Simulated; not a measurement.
# GeH₁₀OSi₃: single points with varied inputs

Aim: run GeH₁₀OSi₃ under a spread of inputs, and see what each costs and gives.

Computed with an electronic-structure code, Gaussian basis. Level: the settings change from run to run.

## 1. The relaxed structure

An earlier PBE0-D4 in a triple-zeta def2 set relaxation fixed the geometry.

SMILES `[OH][Ge]([SiH3])([SiH3])[SiH3]`, 15 atoms, charge 0, spin multiplicity 1.

Atoms are counted from 1 here; the program's logs count them from 0.

Bond lengths: O1–Ge2 1.807 Å, O1–H6 0.960 Å, Ge2–Si3 2.394 Å, Ge2–Si4 2.383 Å, Ge2–Si5 2.394 Å, Si3–H7 1.487 Å, Si3–H8 1.488 Å, Si3–H9 1.489 Å, Si4–H10 1.486 Å, Si4–H11 1.488 Å, Si4–H12 1.486 Å, Si5–H13 1.487 Å, Si5–H14 1.488 Å, Si5–H15 1.489 Å. Angles: Ge2–O1–H6 112.0°, O1–Ge2–Si3 109.1°, O1–Ge2–Si4 104.0°, O1–Ge2–Si5 109.1°, Si3–Ge2–Si4 112.0°, Si3–Ge2–Si5 110.5°, Si4–Ge2–Si5 112.0°, Ge2–Si3–H7 110.8°, Ge2–Si3–H8 109.6°, Ge2–Si3–H9 109.8°, H7–Si3–H8 109.1°, H7–Si3–H9 108.8°, H8–Si3–H9 108.7°, Ge2–Si4–H10 110.5°, Ge2–Si4–H11 108.1°, Ge2–Si4–H12 110.5°, H10–Si4–H11 109.1°, H10–Si4–H12 109.6° and more.

## 2. B3LYP/aug-cc-pVTZ

This run has D4 dispersion, the search for lower states set to full.

in.yaml

```yaml
crystal:
  periodic: [false, false, false]
  atoms:
    - {symbol: O, position_ang: [0.518953, 1.975845, 0.830376]}
    - {symbol: Ge, position_ang: [0.120122, 0.357498, 0.133540]}
    - {symbol: Si, position_ang: [0.078859, -1.263536, 1.894909]}
    - {symbol: Si, position_ang: [1.884255, -0.052433, -1.414996]}
    - {symbol: Si, position_ang: [-2.011948, 0.476412, -0.949028]}
    - {symbol: H, position_ang: [-0.129345, 2.257118, 1.480331]}
    - {symbol: H, position_ang: [1.418565, -1.391657, 2.526639]}
    - {symbol: H, position_ang: [-0.330258, -2.585174, 1.347357]}
    - {symbol: H, position_ang: [-0.904254, -0.852524, 2.934648]}
    - {symbol: H, position_ang: [1.903205, 0.993914, -2.469759]}
    - {symbol: H, position_ang: [1.645067, -1.377172, -2.049052]}
    - {symbol: H, position_ang: [3.194631, -0.079106, -0.715037]}
    - {symbol: H, position_ang: [-1.972863, 1.429003, -2.089788]}
    - {symbol: H, position_ang: [-2.391940, -0.871307, -1.452200]}
    - {symbol: H, position_ang: [-3.044847, 0.932419, 0.021360]}
basis:
  gaussian: {orbitals: aug-cc-pVTZ}
hamiltonian: {xc: {name: B3LYP}, dispersion: d4}
scf: {lower_state_search: full}
```

Started as:

```sh
$ dft run in.yaml --threads 4 --pin off --events-out ev --progress --plain --max-ram 11315MiB
```

What it wrote:

```text
Functional definition: B3LYP
  name "B3LYP"
  cite "Stephens, Devlin, Chabalowski & Frisch, J. Phys. Chem. 98, 11623 (1994) doi:10.1021/j100096a001"
  cite "Becke, Phys. Rev. A 38, 3098 (1988) doi:10.1103/PhysRevA.38.3098"
  cite "Lee, Yang & Parr, Phys. Rev. B 37, 785 (1988) doi:10.1103/PhysRevB.37.785"
  cite "Vosko, Wilk & Nusair, Can. J. Phys. 58, 1200 (1980) doi:10.1139/p80-159"
  parameter a0 = 0.2
  parameter ax = 0.72
  parameter ac = 0.81
  exchange = (1 - a0 - ax)*slater_x + ax*b88_x + a0*exact_x
  correlation = (1 - ac)*vwn_rpa_c + ac*lyp_c
2389 factors; their error is unknown
mean field evaluation 1: about -82360.9779 eV, gradient 6.3e1 eV
mean field evaluation 2: about -82333.4935 eV, gradient 1.3e2 eV
mean field evaluation 4: about -82367.5765 eV, gradient 6.6e0 eV
mean field evaluation 8: about -82367.9547 eV, gradient 4.8e-1 eV
mean field evaluation 16: about -82361.2605 eV, gradient 6.3e1 eV
mean field -82367.95484499 eV, -3026.9665095484 hartree, gradient 6.0e-5 eV, S^2 0.000000; 0 other end points of the search recorded, 0 dependent functions left out
reference -82367.95530529 eV, -3026.9665264640 hartree; 46, 46 occupied and 439, 439 virtual orbitals, 2389 factors
Total energy: -82368.61145229 eV, -3026.9906394216 hartree
```

It took 20 s on 4 threads of Arm Neoverse V1, shared host; peak memory 2.3 GiB.

## 3. HSE06/6-31G

This run has multiplicity 3, coordinates scaled by 1.25, the search for lower states set to light.

in.yaml

```yaml
crystal:
  periodic: [false, false, false]
  atoms:
    - {symbol: O, position_ang: [0.648692, 2.469806, 1.037970]}
    - {symbol: Ge, position_ang: [0.150152, 0.446873, 0.166926]}
    - {symbol: Si, position_ang: [0.098574, -1.579420, 2.368636]}
    - {symbol: Si, position_ang: [2.355319, -0.065541, -1.768745]}
    - {symbol: Si, position_ang: [-2.514935, 0.595515, -1.186285]}
    - {symbol: H, position_ang: [-0.161681, 2.821398, 1.850414]}
    - {symbol: H, position_ang: [1.773206, -1.739572, 3.158299]}
    - {symbol: H, position_ang: [-0.412823, -3.231467, 1.684197]}
    - {symbol: H, position_ang: [-1.130318, -1.065655, 3.668310]}
    - {symbol: H, position_ang: [2.379007, 1.242393, -3.087199]}
    - {symbol: H, position_ang: [2.056333, -1.721466, -2.561316]}
    - {symbol: H, position_ang: [3.993289, -0.098883, -0.893797]}
    - {symbol: H, position_ang: [-2.466079, 1.786254, -2.612235]}
    - {symbol: H, position_ang: [-2.989925, -1.089134, -1.815250]}
    - {symbol: H, position_ang: [-3.806059, 1.165524, 0.026700]}
basis:
  gaussian: {orbitals: 6-31G}
magnetization: {spin_polarized: true, initial_magnetization: 2}
hamiltonian: {xc: {name: HSE06}}
scf: {lower_state_search: light}
```

Same command.

What it wrote, shortened:

```text
Functional definition: HSE06
  name "HSE06"
  cite "Heyd, Scuseria & Ernzerhof, J. Chem. Phys. 118, 8207 (2003) doi:10.1063/1.1564060"
  cite "Krukau, Vydrov, Izmaylov & Scuseria, J. Chem. Phys. 125, 224106 (2006) doi:10.1063/1.2404663"
  cite "Heyd & Scuseria, J. Chem. Phys. 120, 7274 (2004) doi:10.1063/1.1668634"
  cite "Ernzerhof & Perdew, J. Chem. Phys. 109, 3313 (1998) doi:10.1063/1.476928"
  cite "Perdew, Burke & Ernzerhof, Phys. Rev. Lett. 77, 3865 (1996) doi:10.1103/PhysRevLett.77.3865"
  parent pbe
[...]
  # The whole range is PBE's own exchange, as in plane waves. The composition of these papers is wPBEh.
[...]
1065 factors; integrals over basis functions are off by at most 2.3e-4 eV
191 factors; integrals over basis functions are off by at most 4.6e-7 eV
[...]
mean field -82315.84476811 eV, -3025.0514995445 hartree, gradient 2.1e-5 eV, S^2 2.033681; 7 other end points of the search recorded, 0 dependent functions left out
reference -82315.84482627 eV, -3025.0515016817 hartree; 47, 45 occupied and 50, 52 virtual orbitals, 1065 factors
Total energy: -82315.84482627 eV, -3025.0515016817 hartree
```

Run time: 11 s. Hardware: 4 threads of Arm Neoverse V1, shared host.

⟨S²⟩ 2.034.

## 4. SPW92/cc-pVTZ

This run has the search for lower states set to off.

in.yaml

```yaml
crystal:
  periodic: [false, false, false]
  atoms:
    - {symbol: O, position_ang: [0.518953, 1.975845, 0.830376]}
    - {symbol: Ge, position_ang: [0.120122, 0.357498, 0.133540]}
    - {symbol: Si, position_ang: [0.078859, -1.263536, 1.894909]}
    - {symbol: Si, position_ang: [1.884255, -0.052433, -1.414996]}
    - {symbol: Si, position_ang: [-2.011948, 0.476412, -0.949028]}
    - {symbol: H, position_ang: [-0.129345, 2.257118, 1.480331]}
    - {symbol: H, position_ang: [1.418565, -1.391657, 2.526639]}
    - {symbol: H, position_ang: [-0.330258, -2.585174, 1.347357]}
    - {symbol: H, position_ang: [-0.904254, -0.852524, 2.934648]}
    - {symbol: H, position_ang: [1.903205, 0.993914, -2.469759]}
    - {symbol: H, position_ang: [1.645067, -1.377172, -2.049052]}
    - {symbol: H, position_ang: [3.194631, -0.079106, -0.715037]}
    - {symbol: H, position_ang: [-1.972863, 1.429003, -2.089788]}
    - {symbol: H, position_ang: [-2.391940, -0.871307, -1.452200]}
    - {symbol: H, position_ang: [-3.044847, 0.932419, 0.021360]}
basis:
  gaussian: {orbitals: cc-pVTZ}
hamiltonian: {xc: {name: SPW92}}
scf: {lower_state_search: off}
output: {forces: true}
```

The command is unchanged.

What it wrote, shortened:

```text
Functional definition: SPW92
  name "SPW92"
  cite "Dirac, Proc. Camb. Phil. Soc. 26, 376 (1930) doi:10.1017/S0305004100016108"
  cite "Slater, Phys. Rev. 81, 385 (1951) doi:10.1103/PhysRev.81.385"
  cite "Perdew & Wang, Phys. Rev. B 45, 13244 (1992) doi:10.1103/PhysRevB.45.13244"
[...]
1949 factors; their error is unknown
[...]
mean field -82166.88950463 eV, -3019.5774945772 hartree, gradient 9.0e-6 eV, S^2 0.000000; 0 other end points of the search recorded, 0 dependent functions left out
[...]
reference -82166.88956126 eV, -3019.5774966582 hartree; 46, 46 occupied and 269, 269 virtual orbitals, 1949 factors
Total energy: -82166.88956126 eV, -3019.5774966582 hartree
Atom 0 at     0.518953     1.975845     0.830376 Å, force     0.427283    -0.359271    -0.534640 eV/Å
Atom 1 at     0.120122     0.357498     0.133540 Å, force    -0.014503     0.027779     0.027846 eV/Å
[...]
Atom 7 at    -0.330258    -2.585174     1.347357 Å, force    -0.057038    -0.170743    -0.074422 eV/Å
Atom 8 at    -0.904254    -0.852524     2.934648 Å, force    -0.128674     0.055420     0.128163 eV/Å
Atom 9 at     1.903205     0.993914    -2.469759 Å, force    -0.003878     0.139975    -0.138075 eV/Å
Atom 10 at     1.645067    -1.377172    -2.049052 Å, force    -0.044920    -0.167138    -0.069217 eV/Å
Atom 11 at     3.194631    -0.079106    -0.715037 Å, force     0.170009    -0.004650     0.098486 eV/Å
Atom 12 at    -1.972863     1.429003    -2.089788 Å, force     0.009247     0.126001    -0.148620 eV/Å
Atom 13 at    -2.391940    -0.871307    -1.452200 Å, force    -0.048211    -0.178384    -0.061808 eV/Å
Atom 14 at    -3.044847     0.932419     0.021360 Å, force    -0.128326     0.055545     0.128542 eV/Å
Dipole moment:    -0.176757    -0.096300     0.071450 e Å
Checks for a lower state left out: stability, starts, cluster_reference, orbital_swaps, neighbouring_geometries, increment
```

Wall time 2.8 s (4 threads of Arm Neoverse V1, shared host).

Largest force 0.773 eV/Å, dipole 1.03 D.

## 5. r2SCAN/def2-SVPD

Options: charge +1, multiplicity 2, atoms shaken by 0.08 Å, high accuracy.

in.yaml

```yaml
crystal:
  periodic: [false, false, false]
  atoms:
    - {symbol: O, position_ang: [0.518219, 1.931264, 0.868188]}
    - {symbol: Ge, position_ang: [0.203869, 0.386344, 0.187798]}
    - {symbol: Si, position_ang: [0.013259, -1.282640, 1.878004]}
    - {symbol: Si, position_ang: [1.974548, -0.025191, -1.593002]}
    - {symbol: Si, position_ang: [-2.170438, 0.468021, -0.908870]}
    - {symbol: H, position_ang: [-0.277965, 2.177092, 1.542475]}
    - {symbol: H, position_ang: [1.447095, -1.375452, 2.469965]}
    - {symbol: H, position_ang: [-0.268084, -2.498136, 1.229579]}
    - {symbol: H, position_ang: [-0.856150, -0.815906, 2.960447]}
    - {symbol: H, position_ang: [1.774596, 1.056938, -2.526969]}
    - {symbol: H, position_ang: [1.687583, -1.580957, -2.082578]}
    - {symbol: H, position_ang: [3.178528, -0.170745, -0.649999]}
    - {symbol: H, position_ang: [-2.073777, 1.517081, -1.977727]}
    - {symbol: H, position_ang: [-2.234207, -0.940511, -1.450035]}
    - {symbol: H, position_ang: [-3.059623, 0.997377, 0.119260]}
basis:
  gaussian: {orbitals: def2-SVPD}
total_charge: 1
magnetization: {spin_polarized: true, initial_magnetization: 1}
hamiltonian: {xc: {name: r2SCAN}}
accuracy: high
```

Same command.

What it wrote, shortened:

```text
Functional definition: r2SCAN
  name "r2SCAN"
  cite "Furness, Kaplan, Ning, Perdew & Sun, J. Phys. Chem. Lett. 11, 8208 (2020) doi:10.1021/acs.jpclett.0c02405"
  cite "Furness, Kaplan, Ning, Perdew & Sun, J. Phys. Chem. Lett. 11, 9248 (2020) doi:10.1021/acs.jpclett.0c03077"
  parent r2scan
[...]
4182 factors; integrals over basis functions are off by at most 4.9e-9 eV
[...]
mean field -82333.05143496 eV, -3025.6838328881 hartree, gradient 2.7e-8 eV, S^2 0.756167; 3 other end points of the search recorded, 0 dependent functions left out
reference -82333.05144049 eV, -3025.6838330912 hartree; 46, 45 occupied and 167, 168 virtual orbitals, 4182 factors
Total energy: -82333.05144049 eV, -3025.6838330912 hartree
```

Run time: 61 s. Hardware: 4 threads of Arm Neoverse V1, shared host; peak memory 1.8 GiB.

⟨S²⟩ 0.756.

(Continued in part 2 of 2.)
